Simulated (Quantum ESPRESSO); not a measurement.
# MnPt2 (P-3m1) in Quantum ESPRESSO: further runs

The runs below take MnPt2 through single point, equation of state, with LDA.

Everything below comes from runs of Quantum ESPRESSO 7.5. Logs are shortened: lines on timing, memory, paths and dates and some standing lists are left out, and cuts for length are marked.

## Step 1: The structure

It takes space group P-3m1 (No. 164, trigonal). The conventional cell has a = 2.858 Å, b = 2.858 Å, c = 6.533 Å, α = 90.00°, β = 90.00°, γ = 120.00°. Around Pt (site symmetry 3m) lie 3 Mn at 2.64 Å and 9 Pt at 2.86 to 2.91 Å. Around Mn (site symmetry -3m) lie 6 Pt at 2.64 Å and 6 Mn at 2.86 Å.

The cell comes from a database or a generator and needn't be the stable form of this composition.

## Step 2: Single point, LDA, collinear spin, ferromagnetic start, 14.48 Å³/atom

pw.in

```
&CONTROL
  calculation = 'scf'
  prefix = 'pwscf'
  outdir = './tmp'
  pseudo_dir = './pseudo'
  tprnfor = .true.
  tstress = .true.
  disk_io = 'nowf'
/
&SYSTEM
  ibrav = 0
  nat = 3
  ntyp = 2
  ecutwfc = 45
  ecutrho = 360
  nbnd = 36
  occupations = 'smearing'
  smearing = 'fd'
  degauss = 0.00367493
  nspin = 2
  starting_magnetization(1) = 0
  starting_magnetization(2) = 0.2667
/
&ELECTRONS
  conv_thr = 6d-10
  electron_maxstep = 120
  mixing_beta = 0.3
/
ATOMIC_SPECIES
Pt   195.0840 pt_lda_v1.4.uspp.F.UPF
Mn    54.9380 mn_lda_v1.5.uspp.F.UPF
CELL_PARAMETERS angstrom
   2.8000532941    0.0000000000    0.0000000000
  -1.4000266470    2.4249172847    0.0000000000
   0.0000000000    0.0000000000    6.3991501735
ATOMIC_POSITIONS crystal
Pt     0.6666666667    0.3333333333    0.3162060000
Pt     0.3333333333    0.6666666667    0.6837940000
Mn     0.0000000000    0.0000000000    0.0000000000
K_POINTS automatic
11 11 4 0 0 0
```

Potentials or basis: GBRV 1.5 LDA.

Command:

```console
OMP_NUM_THREADS=1 mpirun -n 2 pw.x -nk 2 -in pw.in > pw.out
```

pw.out:

```text
This program is part of the open-source Quantum ESPRESSO suite
     for quantum simulation of materials; please cite
[... 6 lines left out ...]
     using ibrav=0 with symmetry is DISCOURAGED, use correct ibrav instead

     K-points division:     npool     =       2
     Subspace diagonalization in iterative solution of the eigenvalue problem:
     a serial algorithm will be used

     G-vector sticks info
     --------------------
     sticks:   dense  smooth     PW     G-vecs:    dense   smooth      PW
     Sum         685     349    109                33721    12027    2069

     Using Slab Decomposition

     bravais-lattice index     =            0
     lattice parameter (alat)  =       5.2913  a.u.
     unit-cell volume          =     293.2123 (a.u.)^3
     number of atoms/cell      =            3
     number of atomic types    =            2
     number of electrons       =        47.00
     number of Kohn-Sham states=           36
     kinetic-energy cutoff     =      45.0000  Ry
     charge density cutoff     =     360.0000  Ry
     scf convergence threshold =      6.0E-10
     mixing beta               =       0.3000
     number of iterations used =            8  plain     mixing
     Exchange-correlation=  SLA  PZ   NOGX NOGC
                           (   1   1   0   0   0   0   0)

     celldm(1)=   5.291334  celldm(2)=   0.000000  celldm(3)=   0.000000
     celldm(4)=   0.000000  celldm(5)=   0.000000  celldm(6)=   0.000000

     crystal axes: (cart. coord. in units of alat)
               a(1) = (   1.000000   0.000000   0.000000 )
               a(2) = (  -0.500000   0.866025   0.000000 )
               a(3) = (   0.000000   0.000000   2.285367 )

     reciprocal axes: (cart. coord. in units 2 pi/alat)
               b(1) = (  1.000000  0.577350 -0.000000 )
               b(2) = (  0.000000  1.154701  0.000000 )
               b(3) = (  0.000000 -0.000000  0.437566 )

     PseudoPot. # 1 for Pt read from file:
     pt_lda_v1.4.uspp.F.UPF
     Pseudo is Ultrasoft + core correction, Zval = 16.0
     Generated by new atomic code, or converted to UPF format
     Using radial grid of  985 points,  6 beta functions with:
                l(1) =   0
                l(2) =   0
                l(3) =   1
                l(4) =   1
                l(5) =   2
                l(6) =   2
     Q(r) pseudized with  8 coefficients,  rinner =    1.300   1.300   1.300
                                                       1.300   1.300

     PseudoPot. # 2 for Mn read from file:
     mn_lda_v1.5.uspp.F.UPF
     Pseudo is Ultrasoft + core correction, Zval = 15.0
     Generated by new atomic code, or converted to UPF format
     Using radial grid of  859 points,  6 beta functions with:
                l(1) =   0
                l(2) =   0
                l(3) =   1
                l(4) =   1
                l(5) =   2
                l(6) =   2
     Q(r) pseudized with  8 coefficients,  rinner =    0.950   0.950   0.950
                                                       0.950   0.950

     atomic species   valence    mass     pseudopotential
     Pt               16.00   195.08400     Pt( 1.00)
     Mn               15.00    54.93800     Mn( 1.00)

     Starting magnetic structure
     atomic species   magnetization
     Pt              0.000
     Mn              0.267

     12 Sym. Ops., with inversion, found

   Cartesian axes

     site n.     atom                  positions (alat units)
         1        Pt     tau(   1) = (   0.5000000   0.2886751   0.7226468  )
         2        Pt     tau(   2) = (  -0.0000000   0.5773503   1.5627204  )
         3        Mn     tau(   3) = (   0.0000000   0.0000000   0.0000000  )

     number of k points=    58  Fermi-Dirac smearing, width (Ry)=  0.0037
                       cart. coord. in units 2pi/alat
        k(    1) = (   0.0000000   0.0000000   0.0000000), wk =   0.0020661
        k(    2) = (   0.0000000   0.0000000   0.1093916), wk =   0.0041322
        k(    3) = (   0.0000000   0.0000000  -0.2187832), wk =   0.0020661
        k(    4) = (   0.0000000   0.1049728   0.0000000), wk =   0.0123967
        k(    5) = (   0.0000000   0.1049728   0.1093916), wk =   0.0123967
        k(    6) = (   0.0000000   0.1049728  -0.2187832), wk =   0.0123967
[... 50 lines left out ...]
        k(   57) = (  -0.1818182   0.4198911  -0.1093916), wk =   0.0247934
        k(   58) = (  -0.1818182   0.5248639  -0.1093916), wk =   0.0247934

     Dense  grid:    33721 G-vectors     FFT dimensions: (  32,  32,  75)

     Smooth grid:    12027 G-vectors     FFT dimensions: (  24,  24,  54)

     Check: negative core charge=   -0.000007
     Generating pointlists ...
     new r_m :   0.3815 (alat units)  2.0189 (a.u.) for type    1
     new r_m :   0.3815 (alat units)  2.0189 (a.u.) for type    2

     Initial potential from superposition of free atoms

     starting charge      45.4999, renormalised to      47.0000

[... 78 lines left out ...]
     Davidson diagonalization with overlap
     ethr =  2.46E-05,  avg # of iterations =  1.1

     negative rho (up, down):  1.724E-01 1.686E-01

     total energy              =    -632.81496867 Ry
     estimated scf accuracy    <       0.00097060 Ry

     total magnetization       =     3.74 Bohr mag/cell
     absolute magnetization    =     3.79 Bohr mag/cell

     iteration #  8     ecut=    45.00 Ry     beta= 0.30
     Davidson diagonalization with overlap
     ethr =  2.07E-06,  avg # of iterations =  3.7

     negative rho (up, down):  1.724E-01 1.685E-01

     total energy              =    -632.81508183 Ry
     estimated scf accuracy    <       0.00066868 Ry

     total magnetization       =     3.81 Bohr mag/cell
     absolute magnetization    =     3.86 Bohr mag/cell

     iteration #  9     ecut=    45.00 Ry     beta= 0.30
     Davidson diagonalization with overlap
     ethr =  1.42E-06,  avg # of iterations =  1.0

     negative rho (up, down):  1.728E-01 1.683E-01

     total energy              =    -632.81494797 Ry
     estimated scf accuracy    <       0.00061336 Ry

     total magnetization       =     3.83 Bohr mag/cell
     absolute magnetization    =     3.88 Bohr mag/cell

     iteration # 10     ecut=    45.00 Ry     beta= 0.30
     Davidson diagonalization with overlap
     ethr =  1.31E-06,  avg # of iterations =  1.2

     negative rho (up, down):  1.727E-01 1.684E-01

     total energy              =    -632.81511169 Ry
     estimated scf accuracy    <       0.00015500 Ry

     total magnetization       =     3.91 Bohr mag/cell
     absolute magnetization    =     3.97 Bohr mag/cell

     iteration # 11     ecut=    45.00 Ry     beta= 0.30
     Davidson diagonalization with overlap
     ethr =  3.30E-07,  avg # of iterations =  1.0

     negative rho (up, down):  1.727E-01 1.684E-01

     total energy              =    -632.81513009 Ry
     estimated scf accuracy    <       0.00000535 Ry

     total magnetization       =     3.89 Bohr mag/cell
     absolute magnetization    =     3.95 Bohr mag/cell

     iteration # 12     ecut=    45.00 Ry     beta= 0.30
     Davidson diagonalization with overlap
     ethr =  1.14E-08,  avg # of iterations =  1.7

     negative rho (up, down):  1.727E-01 1.684E-01

     total energy              =    -632.81513151 Ry
     estimated scf accuracy    <       0.00000022 Ry

     total magnetization       =     3.90 Bohr mag/cell
     absolute magnetization    =     3.95 Bohr mag/cell

     iteration # 13     ecut=    45.00 Ry     beta= 0.30
     Davidson diagonalization with overlap
     ethr =  4.78E-10,  avg # of iterations =  2.2

     negative rho (up, down):  1.727E-01 1.684E-01

     total energy              =    -632.81513156 Ry
     estimated scf accuracy    <       0.00000004 Ry

     total magnetization       =     3.90 Bohr mag/cell
     absolute magnetization    =     3.95 Bohr mag/cell

     iteration # 14     ecut=    45.00 Ry     beta= 0.30
     Davidson diagonalization with overlap
     ethr =  9.25E-11,  avg # of iterations =  2.0

     negative rho (up, down):  1.727E-01 1.684E-01

     total energy              =    -632.81513157 Ry
     estimated scf accuracy    <       0.00000002 Ry

     total magnetization       =     3.90 Bohr mag/cell
     absolute magnetization    =     3.95 Bohr mag/cell

     iteration # 15     ecut=    45.00 Ry     beta= 0.30
     Davidson diagonalization with overlap
     ethr =  4.22E-11,  avg # of iterations =  1.3

     negative rho (up, down):  1.727E-01 1.684E-01

     total energy              =    -632.81513158 Ry
     estimated scf accuracy    <          1.2E-09 Ry

     total magnetization       =     3.90 Bohr mag/cell
     absolute magnetization    =     3.95 Bohr mag/cell

     iteration # 16     ecut=    45.00 Ry     beta= 0.30
     Davidson diagonalization with overlap
     ethr =  2.52E-12,  avg # of iterations =  2.6

     negative rho (up, down):  1.727E-01 1.684E-01

     Magnetic moment per site  (integrated on atomic sphere of radius R)
     atom   1 (R=0.382)  charge= 13.4612  magn=  0.2266
     atom   2 (R=0.382)  charge= 13.4612  magn=  0.2266
     atom   3 (R=0.382)  charge= 13.4872  magn=  3.2599

     End of self-consistent calculation

     Number of k-points >= 100: set verbosity='high' to print the bands.

     the Fermi energy is    20.3620 ev

!    total energy              =    -632.81513158 Ry
     estimated scf accuracy    <          3.1E-10 Ry
     smearing contrib. (-TS)   =      -0.00219131 Ry
     internal energy E=F+TS    =    -632.81294027 Ry

     The total energy is F=E-TS. E is the sum of the following terms:
     one-electron contribution =    -138.34836070 Ry
     hartree contribution      =     105.52597156 Ry
     xc contribution           =    -139.92373238 Ry
     ewald contribution        =    -460.06681874 Ry

     total magnetization       =     3.90 Bohr mag/cell
     absolute magnetization    =     3.95 Bohr mag/cell

     convergence has been achieved in  16 iterations

     negative rho (up, down):  1.727E-01 1.684E-01

     Forces acting on atoms (cartesian axes, Ry/au):

     atom    1 type  1   force =     0.00000000    0.00000000    0.00113639
     atom    2 type  1   force =     0.00000000    0.00000000   -0.00113639
     atom    3 type  2   force =     0.00000000   -0.00000000    0.00000000

     Total force =     0.001607     Total SCF correction =     0.000057

     Computing stress (Cartesian axis) and pressure

     negative rho (up, down):  1.727E-01 1.684E-01
          total   stress  (Ry/bohr**3)                   (kbar)     P=      -66.01
  -0.00058153   0.00000000   0.00000000          -85.55        0.00        0.00
   0.00000000  -0.00058153   0.00000000            0.00      -85.55        0.00
   0.00000000   0.00000000  -0.00018318            0.00        0.00      -26.95

=------------------------------------------------------------------------------=
   JOB DONE.
=------------------------------------------------------------------------------=
```

Run time: 85 s. Hardware: 2 MPI ranks of Arm Neoverse V1, shared host; peak memory 0.32 GiB.

What came out:

```yaml
Free_energy: -8609.8885 eV
Pressure: -6.6 GPa
Largest_force: 0.029 eV/Å
Band_gap_on_the_k_mesh: none (metal or under the smearing width)
Net_moment: 3.90 μB per cell
Absolute_moment: 3.95 μB per cell
Site_moments: Pt +0.23; Mn +3.26 μB
Valence_electrons_inside_the_program's_atomic_spheres: Pt 13.46; Mn 13.49
```

## Step 3: Single point, LDA, collinear spin, ferromagnetic start, 14.79 Å³/atom

pw.in: that of step 2 with these lines changed.

```diff
@@ -32,5 +32,5 @@
 CELL_PARAMETERS angstrom
-   2.8000532941    0.0000000000    0.0000000000
-  -1.4000266470    2.4249172847    0.0000000000
-   0.0000000000    0.0000000000    6.3991501735
+   2.8197726289    0.0000000000    0.0000000000
+  -1.4098863145    2.4419947296    0.0000000000
+   0.0000000000    0.0000000000    6.4442160962
 ATOMIC_POSITIONS crystal
```

Potentials or basis: GBRV 1.5 LDA.

Command:

```console
OMP_NUM_THREADS=1 mpirun -n 2 pw.x -nk 2 -in pw.in > pw.out
```

Run time: 81 s. Hardware: 2 MPI ranks of Arm Neoverse V1, shared host; peak memory 0.34 GiB.

It converged, with:

* Free energy: -8609.8428 eV
* Pressure: -10.3 GPa
* Largest force: 0.006 eV/Å
* Band gap on the k mesh: none (metal or under the smearing width)
* Net moment: 4.04 μB per cell
* Absolute moment: 4.10 μB per cell
* Site moments: Pt +0.24; Mn +3.37 μB
* Valence electrons inside the program's atomic spheres: Pt 13.51; Mn 13.49

## Step 4: Single point, LDA, collinear spin, ferromagnetic start, 15.10 Å³/atom

pw.in: that of step 3 with these lines changed.

```diff
@@ -32,5 +32,5 @@
 CELL_PARAMETERS angstrom
-   2.8197726289    0.0000000000    0.0000000000
-  -1.4098863145    2.4419947296    0.0000000000
-   0.0000000000    0.0000000000    6.4442160962
+   2.8392199513    0.0000000000    0.0000000000
+  -1.4196099756    2.4588366048    0.0000000000
+   0.0000000000    0.0000000000    6.4886603702
 ATOMIC_POSITIONS crystal
```

Command:

```console
OMP_NUM_THREADS=1 mpirun -n 2 pw.x -nk 2 -in pw.in > pw.out
```

Wall time 81 s (2 MPI ranks of Arm Neoverse V1, shared host); peak memory 0.34 GiB.

The run converged. Its results:

```yaml
Free_energy: -8609.7769 eV
Pressure: -13.5 GPa
Largest_force: 0.042 eV/Å
Band_gap_on_the_k_mesh: none (metal or under the smearing width)
Net_moment: 4.16 μB per cell
Absolute_moment: 4.22 μB per cell
Site_moments: Pt +0.25; Mn +3.47 μB
Valence_electrons_inside_the_program's_atomic_spheres: Pt 13.55; Mn 13.50
```

## Step 5: Single point, LDA, collinear spin, ferromagnetic start, 15.41 Å³/atom

pw.in: that of step 4 with these lines changed.

```diff
@@ -32,5 +32,5 @@
 CELL_PARAMETERS angstrom
-   2.8392199513    0.0000000000    0.0000000000
-  -1.4196099756    2.4588366048    0.0000000000
-   0.0000000000    0.0000000000    6.4886603702
+   2.8584044518    0.0000000000    0.0000000000
+  -1.4292022259    2.4754508696    0.0000000000
+   0.0000000000    0.0000000000    6.5325040000
 ATOMIC_POSITIONS crystal
```

Command:

```console
OMP_NUM_THREADS=1 mpirun -n 2 pw.x -nk 2 -in pw.in > pw.out
```

Run time: 88 s. Hardware: 2 MPI ranks of Arm Neoverse V1, shared host; peak memory 0.34 GiB.

The run converged. Its results:

```
Free energy                                           : -8609.6934 eV
Pressure                                              : -16.4 GPa
Largest force                                         : 0.078 eV/Å
Band gap on the k mesh                                : none (metal or under the smearing width)
Net moment                                            : 4.29 μB per cell
Absolute moment                                       : 4.35 μB per cell
Site moments                                          : Pt +0.27; Mn +3.57 μB
Valence electrons inside the program's atomic spheres : Pt 13.59; Mn 13.51
```

## Step 6: Single point, LDA, collinear spin, ferromagnetic start, 15.72 Å³/atom

pw.in: that of step 5 with these lines changed.

```diff
@@ -32,5 +32,5 @@
 CELL_PARAMETERS angstrom
-   2.8584044518    0.0000000000    0.0000000000
-  -1.4292022259    2.4754508696    0.0000000000
-   0.0000000000    0.0000000000    6.5325040000
+   2.8773348343    0.0000000000    0.0000000000
+  -1.4386674171    2.4918450617    0.0000000000
+   0.0000000000    0.0000000000    6.5757668767
 ATOMIC_POSITIONS crystal
```

Potentials or basis: GBRV 1.5 LDA.

Command:

```console
OMP_NUM_THREADS=1 mpirun -n 2 pw.x -nk 2 -in pw.in > pw.out
```

Wall time 83 s (2 MPI ranks of Arm Neoverse V1, shared host); peak memory 0.34 GiB.

Results (log left out):

```
Free energy                                           : -8609.5943 eV
Pressure                                              : -18.9 GPa
Largest force                                         : 0.116 eV/Å
Band gap on the k mesh                                : none (metal or under the smearing width)
Net moment                                            : 4.40 μB per cell
Absolute moment                                       : 4.46 μB per cell
Site moments                                          : Pt +0.28; Mn +3.65 μB
Valence electrons inside the program's atomic spheres : Pt 13.64; Mn 13.52
```

## Step 7: Single point, LDA, collinear spin, ferromagnetic start, 16.02 Å³/atom

pw.in: that of step 6 with these lines changed.

```diff
@@ -32,5 +32,5 @@
 CELL_PARAMETERS angstrom
-   2.8773348343    0.0000000000    0.0000000000
-  -1.4386674171    2.4918450617    0.0000000000
-   0.0000000000    0.0000000000    6.5757668767
+   2.8960193503    0.0000000000    0.0000000000
+  -1.4480096751    2.5080263272    0.0000000000
+   0.0000000000    0.0000000000    6.6184678581
 ATOMIC_POSITIONS crystal
```

Command:

```console
OMP_NUM_THREADS=1 mpirun -n 2 pw.x -nk 2 -in pw.in > pw.out
```

Wall time 84 s (2 MPI ranks of Arm Neoverse V1, shared host); peak memory 0.36 GiB.

Results (log left out):

```yaml
Free_energy: -8609.4814 eV
Pressure: -21.2 GPa
Largest_force: 0.153 eV/Å
Band_gap_on_the_k_mesh: none (metal or under the smearing width)
Net_moment: 4.49 μB per cell
Absolute_moment: 4.55 μB per cell
Site_moments: Pt +0.29; Mn +3.71 μB
Valence_electrons_inside_the_program's_atomic_spheres: Pt 13.68; Mn 13.52
```

## Step 8: Single point, LDA, collinear spin, ferromagnetic start, 16.33 Å³/atom

pw.in: that of step 7 with these lines changed.

```diff
@@ -32,5 +32,5 @@
 CELL_PARAMETERS angstrom
-   2.8960193503    0.0000000000    0.0000000000
-  -1.4480096751    2.5080263272    0.0000000000
-   0.0000000000    0.0000000000    6.6184678581
+   2.9144658307    0.0000000000    0.0000000000
+  -1.4572329154    2.5240014479    0.0000000000
+   0.0000000000    0.0000000000    6.6606248409
 ATOMIC_POSITIONS crystal
```

Command:

```console
OMP_NUM_THREADS=1 mpirun -n 2 pw.x -nk 2 -in pw.in > pw.out
```

It took 85 s on 2 MPI ranks of Arm Neoverse V1, shared host; peak memory 0.36 GiB.

It converged, with:

| Property | Result |
| --- | --- |
| Free energy | -8609.3556 eV |
| Pressure | -23.3 GPa |
| Largest force | 0.189 eV/Å |
| Band gap on the k mesh | none (metal or under the smearing width) |
| Net moment | 4.55 μB per cell |
| Absolute moment | 4.62 μB per cell |
| Site moments | Pt +0.30; Mn +3.77 μB |
| Valence electrons inside the program's atomic spheres | Pt 13.72; Mn 13.53 |

## Step 9: Equation of state, LDA, collinear spin, ferromagnetic start

Potentials or basis: GBRV 1.5 LDA.

This step only gathers the single runs of the series.

What came out:

- Equilibrium volume: 14.04 Å³/atom (rough: see the caveat)
- Bulk modulus at fixed shape and positions: 209 GPa (rough)

Energy against volume, from the lowest point:
```tsv
volume (Å³/atom)	energy (meV/atom)
14.483	0.00
14.791	15.23
15.099	37.19
15.408	65.02
15.716	98.06
16.024	135.69
16.332	177.63
```

Caveat: the minimum lies near or beyond the end of the volumes run; the cell was scaled at fixed shape and fractional positions, which overstates the stiffness of a crystal with free parameters, most of all of layers and chains. The run has no spin-orbit coupling, so splittings on Pt are missing.

## Step 10: The reference run

An earlier run on the cell as given: functional PBE; potentials or basis SSSP 1.3 efficiency PBE; cutoff 884 eV; density cutoff 10612 eV; k mesh 11 × 11 × 4; occupations fermi-dirac, width 0.05 eV; collinear spin, ferromagnetic start; starting moments [0.0, 0.0, 4.0] μB.

- Pressure: -0.9 GPa
- Largest force: 0.038 eV/Å
- Band gap on the k mesh: none (metal or under the smearing width)
- Net moment: 4.58 μB per cell
- Absolute moment: 4.70 μB per cell
- Site moments: Pt +0.32; Mn +3.77 μB
- Valence electrons inside the program's atomic spheres: Pt 13.61; Mn 13.49
